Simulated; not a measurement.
# RuO+ (doublet): inputs that go wrong

3 inputs are run for RuO+ (doublet) as typed; the log has to tell whether the result can be used and what must change.

The runs use an electronic-structure code, Gaussian basis; the settings change from run to run.

9 further runs of the same task are left out: 4 for a known fault of the program, 3 that didn't finish, 2 set aside as unsound or not needed.

## 1. The geometry

The geometry is a PBE0/def2-TZVP stationary point (not a proven minimum). No spin-orbit coupling is included. Elements past krypton take def2 core potentials.

2 atoms, charge 1, spin multiplicity 2.

Atoms are counted from 1 here; the program's logs count them from 0.

Bond lengths: Ru1–O2 1.595 Å.

As a file:

```
atom    x (Å)    y (Å)    z (Å)
 Ru1  0.00000  0.00000  0.00000
  O2  0.00000  0.00000  1.59540
```

## 2. Attempt 1

File in.yaml:

```yaml
crystal:
  periodic: [false, false, false]
  atoms:
    - {symbol: Ru, position_ang: [0.000000, 0.000000, 0.000000]}
    - {symbol: O, position_ang: [0.000000, 0.000000, 1.595400]}
basis:
  gaussian: {orbitals: def2-SVP}
total_charge: 1
magnetization: {spin_polarized: false, initial_magnetization: 1}
correlation: {method: sc_nevpt2, electrons: outside_noble_gas, active_space: {window: {electrons: 3, orbitals: 2}}}
accuracy: high
output: {forces: true}
```

The run is started by

```bash
$ dft run in.yaml --threads 1 --pin off --events-out ev --progress --plain --max-ram 2393MiB
```

Log:

```text
Functional definition: HF
  name "HF"
  cite "Fock, Z. Phys. 61, 126 (1930) doi:10.1007/BF01340294"
  parent pbe
  exchange = exact_x
  correlation = 0
857 factors; integrals over basis functions are off by at most 3.4e-9 eV
mean field evaluation 1: about -4579.7852 eV, gradient 5.1e1 eV
mean field evaluation 2: about -4579.9222 eV, gradient 5.0e1 eV
mean field evaluation 4: about -4584.1278 eV, gradient 1.4e1 eV
mean field evaluation 8: about -4584.5827 eV, gradient 1.3e0 eV
mean field evaluation 16: about -4584.6123 eV, gradient 2.9e-7 eV
mean field evaluation 32: about -4582.2581 eV, gradient 1.4e-4 eV
mean field evaluation 64: about -4583.5767 eV, gradient 9.0e-9 eV
mean field evaluation 96: about -4584.6119 eV, gradient 1.4e-1 eV
mean field evaluation 128: about -4584.5946 eV, gradient 6.7e-1 eV
mean field evaluation 160: about -4584.5789 eV, gradient 1.2e0 eV
mean field evaluation 192: about -4583.8959 eV, gradient 4.3e0 eV
mean field evaluation 224: about -4584.0706 eV, gradient 9.3e-1 eV
mean field evaluation 256: about -4584.5929 eV, gradient 6.0e-1 eV
mean field evaluation 288: about -4584.0158 eV, gradient 4.6e-1 eV
mean field -4584.61231302 eV, -168.4813949417 hartree, gradient 9.1e-9 eV, S^2 0.750000; 23 other end points of the search recorded, 0 dependent functions left out
reference -4584.61231302 eV, -168.4813949417 hartree; 12, 11 occupied and 33, 34 virtual orbitals, 857 factors
state -4584.61231302 eV, -168.4813949417 hartree
state -4584.61231302 eV, -168.4813949417 hartree; corrected -4596.38435705 eV, -168.9140095804 hartree
WARN: 1 active orbitals are nearly empty or full. The corrections depend on them more than the energy does, and are more stable in an active space without them
the calculation of the forces begins
Error: an active orbital is full or empty, and SC-NEVPT2 has no forces then: leave it out of the active space
```

Wall time 9 s (1 thread of Arm Neoverse V1, shared host).

What is wrong: The run stopped with an error. It says: «an active orbital is full or empty, and SC-NEVPT2 has no forces then: leave it out of the active space». Cure: drop the forces, or choose an active space whose orbitals are all partly filled.

## 3. Attempt 2

File in.yaml:

```yaml
crystal:
  periodic: [false, false, false]
  atoms:
    - {symbol: Ru, position_ang: [0.000000, 0.000000, 0.000000]}
    - {symbol: O, position_ang: [0.000000, 0.000000, 1.595400]}
basis:
  gaussian: {orbitals: def2-SVP}
total_charge: 1
magnetization: {spin_polarized: true, initial_magnetization: 1}
hamiltonian: {xc: hf}
symmetry: c1
output: {forces: true, orbitals: {seedname: orbitals}}
```

Launched as before.

Log:

```text
Error: YAML parse error: error: line 11 column 1: unknown field `symmetry`, expected one of crystal, accuracy, basis, kpoints, hamiltonian, magnetization, projection, total_charge, correlation, batch, efield, external_charges, scf, relax, neb, saddle, md, ramp, phonons, dielectric, real_time, elastic, magnetic_configurations, gw, evaluate, workflow, output, checkpoint, execution
  --> <input>:11:1
   |
 9 | magnetization: {spin_polarized: true, initial_magnetization: 1}
10 | hamiltonian: {xc: hf}
11 | symmetry: c1
   | ^ unknown field `symmetry`, expected one of crystal, accuracy, basis, kpoints, hamiltonian, magnetization, projection, total_charge, correlation, batch, efield, external_charges, scf, relax, neb, saddle, md, ramp, phonons, dielectric, real_time, elastic, magnetic_configurations, gw, evaluate, workflow, output, checkpoint, execution
12 | output: {forces: true, orbitals: {seedname: orbitals}}
   |
```

It took 0.03 s on 1 thread of Arm Neoverse V1, shared host.

Diagnosis: The run was refused. The input holds a key that the program doesn't read here. Fix: remove it or spell it as the reference does.

## 4. Attempt 3

File in.yaml:

```yaml
crystal:
  periodic: [false, false, false]
  atoms:
    - {symbol: Ru, position_ang: [0.000000, 0.000000, 0.000000]}
    - {symbol: O, position_ang: [0.000000, 0.000000, 1.595400]}
basis:
  gaussian: {orbitals: def2-SVP}
total_charge: 1
magnetization: {spin_polarized: false, initial_magnetization: 2}
hamiltonian: {xc: {name: PBE}}
correlation: {method: bccd_t, electrons: valence}
scf: {lower_state_search: light}
output: {forces: true}
```

Same command.

Log:

```text
Error: a molecule whose nuclei and cores have a total charge of 24 cannot have a net charge of 1 together with 2 unpaired electrons
```

Run time: 0.03 s. Hardware: 1 thread of Arm Neoverse V1, shared host.

Diagnosis: The run was refused. The number of unpaired electrons doesn't fit the electron count. To mend it, make charge and initial_magnetization agree.

## 5. How the runs ended

```
attempt                 level                ended                                                                                                   cause    time
      1  NEVPT2(3,2)/def2-SVP  stopped by an error  an active orbital is full or empty, and SC-NEVPT2 has no forces then: leave it out of the active space     9 s
      2           HF/def2-SVP              refused                                                the input holds a key that the program doesn't read here  0.03 s
      3      BCCD(T)/def2-SVP              refused                                         the number of unpaired electrons doesn't fit the electron count  0.03 s
```

1 stopped by an error, 2 refused.
